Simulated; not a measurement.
**Li (P2_13): relaxation followed by a look at the electronic structure**

The task is a relaxation followed by a look at the electronic structure, for Li (P2_13).

Program: an electronic-structure code through its Python package. The levels of theory stand in the script. These are calculated values, not measurements.

## Step 1: The system

It takes space group P2_13 (No. 198, cubic). The conventional cell has a = 4.454 Å, b = 4.454 Å, c = 4.454 Å, α = 90.00°, β = 90.00°, γ = 90.00°. Around Li (site symmetry 3) lie 6 Li at 2.73 Å.

The script reads li.xyz:

```xyz
4
Lattice="4.45444033 0.0 0.0 0.0 4.45444033 0.0 0.0 0.0 4.45444033" Properties=species:S:1:pos:R:3 pbc="T T T"
Li    3.89571097    0.55872936    2.78594953
Li    1.66849081    1.66849081    1.66849081
Li    0.55872936    2.78594953    3.89571097
Li    2.78594953    3.89571097    0.55872936
```

## Step 2: The code

Contents of pipeline.py:

```python
"""Relax Li, then bands and states at the relaxed cell."""

import logging
import sys
import warnings

import dft as az
import numpy as np

logging.basicConfig(stream=sys.stdout, format="%(name)s: %(message)s")
log = logging.getLogger("dft_job")
log.setLevel(logging.INFO)


def count_gap(report):
    # lowest empty less highest filled band, counting bands; zero where they overlap
    return max(report.get("gap_by_band_count_ev") or 0.0, 0.0)


def with_settings(crystal, spacing):
    return (
        crystal.calculation()
        .functional("lda")
        .occupations("fermi_dirac", width=0.1)
        .kpoints(spacing=spacing)
    )

warnings.simplefilter("ignore", az.DeckWarning)

crystal = az.Crystal.from_extxyz("li.xyz")

relaxed = with_settings(crystal, 0.3).relax(cell=True, force_tolerance=0.01, max_steps=40).checkpoint(write="relax.run", compress=False).run()
cell = np.asarray(relaxed.lattice.cell_ang)
print("relaxed edges (A):", np.linalg.norm(cell, axis=1).round(4), " volume:", round(abs(np.linalg.det(cell)), 3), "A^3")
for site in relaxed.lattice.sites:
    print(" ", site.symbol, np.round(site.position_frac, 4) + 0.0)

final = az.Crystal.from_checkpoint("relax.run")
outcome = with_settings(final, 0.22).functional("r2scan").stress().band_table().density_of_states(energy_step=0.05).run()
data = outcome.report
dos = outcome.density_of_states()
log.info(f"pressure at the relaxed cell {np.trace(data['stress_gpa']) / 3:.3f} GPa, gap by band count {count_gap(data):.3f} eV")
if count_gap(data) == 0:
    print("states/eV at the Fermi level:", round(float(np.interp(dos.fermi_ev, dos.energies_ev, dos.spin_summed_g_bin_mean_per_ev)), 3))
```

## Step 3: The input behind the calls

The package turns the script's settings into the engine's input (first run):

```yaml
crystal:
  lattice:
    - [4.45444033, 0.0, 0.0]
    - [0.0, 4.45444033, 0.0]
    - [0.0, 0.0, 4.45444033]
  atoms:
    - { symbol: Li, position: [0.8745679998815924, 0.1254320001184077, 0.6254320012408832] }
    - { symbol: Li, position: [0.3745680010040678, 0.3745680010040678, 0.3745680010040678] }
    - { symbol: Li, position: [0.1254320001184077, 0.6254320012408832, 0.8745679998815924] }
    - { symbol: Li, position: [0.6254320012408832, 0.8745679998815924, 0.1254320001184077] }
kpoints:
  mp_grid:
    kspacing: 0.3
hamiltonian:
  xc: lda
scf:
  occupations:
    method: fermi_dirac
    width: 0.1
relax:
  f_tol: 0.01
  max_steps: 40
  cell: {}
checkpoint:
  write: relax.run
  compress: false
```

## Step 4: Running it

The run is started by

```console
$ python pipeline.py
```

The log of the run:

```text
relaxed edges (A): [4.231 4.231 4.231]  volume: 75.743 A^3
  Li [0.7498 0.2502 0.7502]
  Li [0.2498 0.2498 0.2498]
  Li [0.2502 0.7502 0.7498]
  Li [0.7502 0.7498 0.2502]
dft_job: pressure at the relaxed cell 1.586 GPa, gap by band count 0.000 eV
states/eV at the Fermi level: 1.553
```

Run time: 6.5 s. Hardware: 1 thread of Intel Xeon 6975P-C (Granite Rapids), shared host; peak memory 0.46 GiB.

## Step 5: Inputs of later runs

The engine's inputs for the other runs:

Run 2, against run 1:

```diff
@@ -3,3 +3,3 @@
-    - [4.45444033, 0.0, 0.0]
-    - [0.0, 4.45444033, 0.0]
-    - [0.0, 0.0, 4.45444033]
+    - [4.231049531249859, -3.5950692295228405e-33, -5.135813185032624e-34]
+    - [-3.0814879110195774e-33, 4.231049531249859, -6.195074654445608e-33]
+    - [1.5407439555097887e-33, -6.195074654445608e-33, 4.231049531249859]
@@ -7,4 +7,4 @@
-    - { symbol: Li, position: [0.8745679998815924, 0.1254320001184077, 0.6254320012408832] }
-    - { symbol: Li, position: [0.3745680010040678, 0.3745680010040678, 0.3745680010040678] }
-    - { symbol: Li, position: [0.1254320001184077, 0.6254320012408832, 0.8745679998815924] }
-    - { symbol: Li, position: [0.6254320012408832, 0.8745679998815924, 0.1254320001184077] }
+    - { symbol: Li, position: [0.7498469762170183, 0.2501530237829816, 0.7501530237829815] }
+    - { symbol: Li, position: [0.24984697621701837, 0.24984697621701837, 0.24984697621701843] }
+    - { symbol: Li, position: [0.2501530237829816, 0.7501530237829815, 0.7498469762170183] }
+    - { symbol: Li, position: [0.7501530237829815, 0.7498469762170183, 0.2501530237829816] }
@@ -13 +13 @@
-    kspacing: 0.3
+    kspacing: 0.22
@@ -15 +15 @@
-  xc: lda
+  xc: r2scan
@@ -20,7 +20,5 @@
-relax:
-  f_tol: 0.01
-  max_steps: 40
-  cell: {}
-checkpoint:
-  write: relax.run
-  compress: false
+output:
+  dos:
+    de: 0.05
+  stress: true
+  eigenvalues: true
```

## Step 6: The engine's runs

The 2 runs, in the order started:

```
run   kind of run  k spacing  functional  energy (eV/atom)  final volume (Å³/atom)  pressure (GPa)  SCF cycles in all  CPU time (s)
  1    relaxation        0.3         lda         -201.6569                   18.94            0.02                 42           3.9
  2  single point       0.22      r2scan         -205.1332                   18.94            1.59                  6           2.2
```

Energies are free energies F = E - TS of the smeared occupations. Totals hang on method, basis and potentials, so only like runs compare.

## Step 7: Path of the relaxation of run 1

The steps of the relaxation:

```csv
step,energy from step 1 (eV/cell),largest force component (eV/Å),pressure (GPa),volume (Å³)
1,0.0000,0.0028,-0.45,88.39
2,-0.0050,0.0125,-0.25,86.37
3,-0.1177,0.1801,0.83,77.19
4,-0.4185,0.2751,0.67,76.38
5,-0.7699,0.2591,0.47,75.31
6,-1.0356,0.1424,0.14,75.53
7,-1.1139,0.0268,0.04,75.61
8,-1.1166,0.0010,0.02,75.74
9,-1.1162,0.0010,0.02,75.74
```

Step 1 is the start. Step 9 repeats the geometry before it on a plane-wave basis chosen anew for that cell, so its energy need not be comparable with the rows above.

|  | before | after | change |
| --- | --- | --- | --- |
| a (Å) | 4.454 | 4.231 | -5.0 % |
| b (Å) | 4.454 | 4.231 | -5.0 % |
| c (Å) | 4.454 | 4.231 | -5.0 % |
| volume (Å³/atom) | 22.10 | 18.94 | -14.3 % |
| shortest distance (Å) | 2.728 | 2.991 | +9.6 % |
| space group (0.01 Å) | P2_13 | Fm-3m | changed |

The run keeps the 12 symmetry operations of the start, so it could not have lowered the symmetry.

## Step 8: Density of states

From dos.tsv among the run's results (run 2), states per cell in windows of 2 eV from the Fermi level (on a coarse mesh the curve is spiky, and it ends where the bands solved end):

```
from  to  states
 -10  -8    0.00
  -8  -6    0.00
  -6  -4    0.00
  -4  -2    1.34
  -2   0    2.59
   0   2    3.19
   2   4    1.89
   4   6    2.76
   6   8    0.24
```

## Step 9: Outcome

| quantity | value |
| --- | --- |
| runs compared | 2 |
| moves of the relaxation of run 1 | 7 |
| energy gained in run 1 (ahead of the last change of basis) | 279.1 meV/atom |
| last largest force component of run 1 | 0.0010 eV/Å |
| relaxed conventional cell of run 1 | a = 4.231 Å, b = 4.231 Å, c = 4.231 Å, α = 90.00°, β = 90.00°, γ = 90.00° |
| space group at the end of run 1 | Fm-3m |

In run 1, the volume shrank by 14.3 % over 7 moves, and within 0.02 Å the space group became Fm-3m. Apart from the cell, atoms moved by up to 0.91 Å: the start was far from this minimum, and neighbours may have changed. Caveats:
- For a metal this k-point mesh is coarse: on a finer one energies can move by several to tens of meV an atom and pressures by half a GPa or more, differences at one mesh by less.
- An absolute Fermi energy rests on an arbitrary zero of the periodic potential and has no direct meaning.
- Within a few hundredths of an angstrom the cell has the higher group P4_132; the lower one is a small distortion.
- The cell relaxed to the group Fm-3m; tensors and edges are in the axes of the typed cell.
- This isn't the structure that Li takes at ambient conditions.
- Where the second run takes another functional or mesh than the relaxation, its pressure isn't zero; pressure is positive in compression.
- The computed bands are complete only to about 3.5 eV above the Fermi level; beyond that the density of states is undercounted.
